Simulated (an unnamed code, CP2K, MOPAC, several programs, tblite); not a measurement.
## Many methods on one cell: Sr2HfO4 (I4/mmm)

Sr2HfO4 (I4/mmm) from a database of computed structures, relaxed with r2SCAN in the unnamed code, was computed with several methods. Space group I4/mmm (No. 139), tetragonal; a = 4.090 Å, c = 12.745 Å in the conventional setting, 15.23 Å³ an atom. Around Sr lie 9 O at 2.40–2.90 Å; around Hf lie 6 O at 2.05–2.09 Å; around O lie 2 Hf at 2.05 Å and 4 Sr at 2.78 Å; around O lie 1 Hf at 2.09 Å and 5 Sr at 2.40–2.90 Å. Spin-unpolarised throughout; all numbers are computed.

```xyz
7
Lattice="-2.0451 2.0451 6.3723 2.0451 -2.0451 6.3723 2.0451 2.0451 -6.3723" Properties=species:S:1:pos:R:3 pbc="T T T"
Sr    0.0000    0.0000    8.2510
Sr    0.0000    0.0000    4.4936
Hf    0.0000    0.0000    0.0000
O     0.0000    2.0451    0.0000
O     2.0451    0.0000    0.0000
O     0.0000    0.0000   10.6501
O     0.0000    0.0000    2.0944
```

Gaps and times are for a single point on this cell; volume and bulk modulus come from each method's own relaxation or energy curve at fixed shape, which is too stiff where a cell has free coordinates or axes. Times are rough, from shared hosts (Arm Neoverse V2), and each method has its own mesh and cell size. A dagger marks a closed or tiny gap in a crystal that DFT finds insulating: a failure of the method or a wrong SCF state. A double dagger marks a value from a curve with shape and coordinates held. GFN1-xTB (tblite) and PM6 (MOPAC): levels, charges or heat of formation failed a check of plausibility, so no values are given. The energy curve of PM7 (MOPAC) is jagged, so its SCF state, and with it the gap, is in doubt. PM6 (MOPAC), PM7 (MOPAC), GFN1-xTB (tblite), GFN2-xTB (tblite) treat a cluster of cells at its zone centre, which samples few k points: where these miss a band edge, the gap comes out too large for that reason alone. Gaps from k meshes are read at a limited set of points (mesh, symmetry points, PBE's band edges), so each method's own least gap may be somewhat smaller. xTB and the PM methods were fitted mostly to molecules, and can miss a solid's gap by electronvolts. Minimal bases can be far off for gaps. d marks a direct gap, i an indirect one (no mark: not told apart), a dash a value that wasn't computed or didn't pass its checks.

| method | kind | gap (eV) | own volume (Å³/atom) | bulk modulus (GPa) | atoms computed | processor time |
| --- | --- | --- | --- | --- | --- | --- |
| light PBE (260 eV, its own mesh) | light plane-wave | 3.70 i | – | – | 7 | 2.8 s |
| PM7 (MOPAC) | semi-empirical | 8.56 | – | – | 56 | – |
| GFN1-xTB (tblite) | tight binding | – | – | – | 56 | – |
| PM6 (MOPAC) | semi-empirical | – | – | – | 56 | – |
| GFN2-xTB (tblite) | tight binding | 0.00† | – | – | 56 | – |
| PBE | semilocal | 3.74 i | 15.58 | 129‡ | 7 | 21 s |
| r2SCAN | semilocal | 4.28 i | 15.23 | 142‡ | 7 | 41 s |
| PBE/SZV (CP2K) | small basis | 1.41 d | 16.43‡ | 121‡ | 7 | – |
| PBE/DZVP (CP2K) | small basis | 3.71 i | 15.32‡ | 135‡ | 7 | – |


Volumes against r2SCAN's: PBE +2.3 %.

Runs without a result: GLLB-SC (GPAW) (single point, out of time).

The runs are scalar-relativistic, without spin-orbit coupling.
